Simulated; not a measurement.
# BaTiO3: a scan of the volume

This session on BaTiO3 sets out to follow energy and moments against volume.

Method: DFT PBE+U, scalar-relativistic, plane waves, PAW.

## (1) The system as given

Symmetry: R3m, No. 160, trigonal system. Conventional cell: a = 5.655 Å, b = 5.655 Å, c = 6.953 Å, α = 90.00°, β = 90.00°, γ = 120.00°. Around Ba (site symmetry 3m) lie 12 O at 2.79 to 2.88 Å. Ti (site symmetry 3m) is surrounded by 6 O at 1.88 to 2.14 Å. O (site symmetry m) is surrounded by 2 Ti at 1.88 to 2.14 Å.

Coordinates:

```xyz
5
Lattice="2.8277 1.6326 2.3177 -2.8277 1.6326 2.3177 0.0000 -3.2651 2.3177" Properties=species:S:1:pos:R:3 pbc="T T T"
Ba    0.0000    0.0000    0.0000
Ti    0.0000    0.0000    3.5739
O     0.0000   -1.5996    4.5536
O    -1.3853    0.7998    4.5536
O     1.3853    0.7998    4.5536
```

Source of the structure: the Crystallography Open Database. It is taken as it stands there.

## (2) The base run, which the others are set against

The input, input.yaml:

```yaml
crystal:
  lattice:
    - [2.8276681575, 1.6325549719, 2.317731608]
    - [-2.8276681575, 1.6325549719, 2.317731608]
    - [0.0, -3.2651099438, 2.317731608]
  atoms:
    - { symbol: Ba, position: [0.0, 0.0, 0.0] }
    - { symbol: Ti, position: [0.514, 0.514, 0.514] }
    - { symbol: O, position: [0.4916, 0.4916, 0.9815] }
    - { symbol: O, position: [0.4916, 0.9815, 0.4916] }
    - { symbol: O, position: [0.9815, 0.4916, 0.4916] }
basis:
  ecutwfc: 420
kpoints:
  mp_grid: { grid: [6, 6, 6] }
hamiltonian:
  xc: pbe
  hubbard: { sites: [{ species: Ti, l: d, u_eff: 4.0 }] }
scf:
  occupations: { method: gaussian, width: 0.02 }
output:
  forces: true
  stress: true
  eigenvalues: true
  populations: true
  write_density: true
  write_potential: true
  elf: true
  volumetric_format: npy
```

It was run beforehand and gave: -2031.2162 eV/atom at zero smearing, pressure 6.40 GPa, largest force 0.496 eV/Å, gap on the mesh 2.80 eV, in 8 SCF cycles and 11 s.

## (3) V/V0 = 1.06, start: large parallel starting moments

Edit input.yaml of step 2 so:

```diff
@@ -2,8 +2,8 @@
   lattice:
-    - [2.8276681575, 1.6325549719, 2.317731608]
-    - [-2.8276681575, 1.6325549719, 2.317731608]
-    - [0.0, -3.2651099438, 2.317731608]
+    - [2.8831267109, 1.6645739827, 2.3631888665]
+    - [-2.8831267109, 1.6645739827, 2.3631888665]
+    - [0.0, -3.3291479653, 2.3631888665]
   atoms:
     - { symbol: Ba, position: [0.0, 0.0, 0.0] }
-    - { symbol: Ti, position: [0.514, 0.514, 0.514] }
+    - { symbol: Ti, position: [0.514, 0.514, 0.514], spin: 2.5 }
     - { symbol: O, position: [0.4916, 0.4916, 0.9815] }
@@ -29 +29,3 @@
   volumetric_format: npy
+magnetization:
+  spin_polarized: true
```

Started as:

```console
> dft run input.yaml --threads 1 --pin off --max-ram 2560MiB --backend cpu --events-out ev --progress --plain --runs-dir out
```

The program printed, shortened:

```text
Warning: where an SCF of this run starts from atoms to list the orders of its open shells, Ti (site 1, from 0) starts with 2.00 μB on its 3d shell, in the place of the 2.50 μB that the deck gives it: its open shells can hold no more by Hund's first rule. To start from spheres of the given [...]
Warning: RAYON_NUM_THREADS=1 ignored (pool sized by the plan → 1); use --threads N
Ba: projections on atomic orbitals take those of the free atom [Kr 4d10] 5s2 5p6 6s2, of charge +0.00 (hamiltonian.pseudopotentials.projection_atoms); the dataset's partial waves leave at most 9.7e-6 of an orbital's norm unspanned inside its sphere
Ti: projections on atomic orbitals take those of the free atom [Ne] 3s2 3p6 3d2 4s2, of charge +0.00 (hamiltonian.pseudopotentials.projection_atoms); the dataset's partial waves leave at most 4.1e-7 of an orbital's norm unspanned inside its sphere
[...]
WARN: the starting moments were not kept: the SCF closed with an absolute magnetisation of 1.6e-6 μB, where they sum to 2.5 μB in size (1 site). That is at most 0.1 of that sum. Measured as dr2_m measures the in/out step, that magnetisation stands 5.3e-13 eV from none, at or under the [...]
Free energy (F): -10156.115487 eV
[...]
E sigma→0 (E₀):  -10156.115487 eV
Fermi energy:    10.932060 eV
[...]
--- Forces (eV/Å), atoms counted from 1 ---
  atom   1  Ba     0.00000000     0.00000000     0.12950233
  atom   2  Ti     0.00000000     0.00000000     0.11324079
  atom   3  O      0.00000000     0.03491477    -0.08091475
  atom   4  O      0.03023708    -0.01745739    -0.08091475
  atom   5  O     -0.03023708    -0.01745739    -0.08091475
[...]
--- Stress (GPa, compression-positive) ---
       -3.115358       0.000000       0.000000
        0.000000      -3.115358       0.000000
       -0.000000       0.000000      -2.883283
  P = ⅓ Tr σ = -3.0380 GPa (-30.380 kbar)
--- Band table (eV; the first three rows and the last of 64) ---
[... band rows left out ...]
[...]
Occupation matrices written to <dir>
--- Löwdin populations: 5 sites ---
  site symbol       q [e]    m [muB]
     0     Ba      8.2390    -0.0000
     1     Ti     10.6219     0.0000
     2      O      6.9219    -0.0000
     3      O      6.9219    -0.0000
     4      O      6.9219    -0.0000
  spilling = 0.009333 (of n_electrons = 40.000000)
```

Wall time 60 s (1 thread of Intel Xeon Platinum 8259CL at 2.50GHz (Skylake/Cascade Lake), shared host); peak memory 0.71 GiB.

Site by site:

```csv
atom,Löwdin electrons
Ba1,8.24
Ti2,10.62
O3,6.92
O4,6.92
O5,6.92
```

The Löwdin counts miss 0.37 of the 40 electrons, which the atomic orbitals do not span, so they are no charges.

The maps below are laid out on this run's own conventional cell (a, b, c = 5.766, 5.766, 7.090 Å).

Density in a lattice plane of the grid's cell (edges 5.77 and 7.09 Å, at 0.000 of the third edge), which holds Ba and Ti and O.

Ten even steps from ' ' (0.03 e/Å³) to '@' (9.94 e/Å³):
```
  ....          ..==**==..          ....
....              ......              ..
                                        
                                        
                                        
                                        
                                        
--::                                  ::
@@##::                              ::##
@@%%--                              --%%
**==..                              ..==
..                                      
                                        
                                        
                                        
                                        
                                        
....                                  ..
  ....          ..::--::..          ....
    ....        ::++##++::        ....  
```
Columns run along the first of these edges and rows up along the second, over one cell in 20 and 20 even steps from the bottom left corner. Atoms in the plane (fractional): Ba at (0.00, 0.00), Ti at (1.00, 0.51), O at (0.50, 0.99).

ELF in the same plane.

Values, 12 rows by 10 columns:
```
0.69 0.88 0.43 0.15 0.80 0.81 0.80 0.15 0.43 0.88
0.67 0.37 0.04 0.05 0.20 0.44 0.20 0.05 0.04 0.37
0.04 0.10 0.47 0.42 0.07 0.03 0.07 0.42 0.47 0.10
0.04 0.18 0.73 0.72 0.16 0.04 0.16 0.72 0.73 0.18
0.65 0.39 0.44 0.58 0.12 0.03 0.12 0.58 0.44 0.39
0.00 0.67 0.06 0.08 0.03 0.01 0.03 0.08 0.06 0.67
0.57 0.21 0.28 0.37 0.07 0.02 0.07 0.37 0.28 0.21
0.03 0.17 0.70 0.70 0.19 0.05 0.19 0.70 0.70 0.17
0.03 0.09 0.54 0.58 0.14 0.04 0.14 0.58 0.54 0.09
0.66 0.33 0.05 0.07 0.07 0.17 0.07 0.07 0.05 0.33
0.69 0.88 0.42 0.08 0.71 0.82 0.71 0.08 0.42 0.88
0.04 0.67 0.68 0.21 0.83 0.28 0.83 0.21 0.68 0.67
```
Columns run along the first of these edges and rows up along the second, over one cell in 10 and 12 even steps from the bottom left corner. Atoms in the plane (fractional): Ba at (0.00, 0.00), Ti at (1.00, 0.51), O at (0.50, 0.99).

Both are smooth fields of the valence electrons: close to the nuclei they are not physical.

Outside the cores ELF peaks at 0.83 in the shell around O, 0.6 Å from O; 0.83 beside O, off the lines to its neighbours, 0.7 Å from O.

This run gives -2031.2231 eV/atom at zero smearing, pressure -3.04 GPa, largest force 0.130 eV/Å and a gap of 2.63 eV on the mesh. The moments have vanished. The log warns that the starting moments were lost.

[end of part 1 of 4]
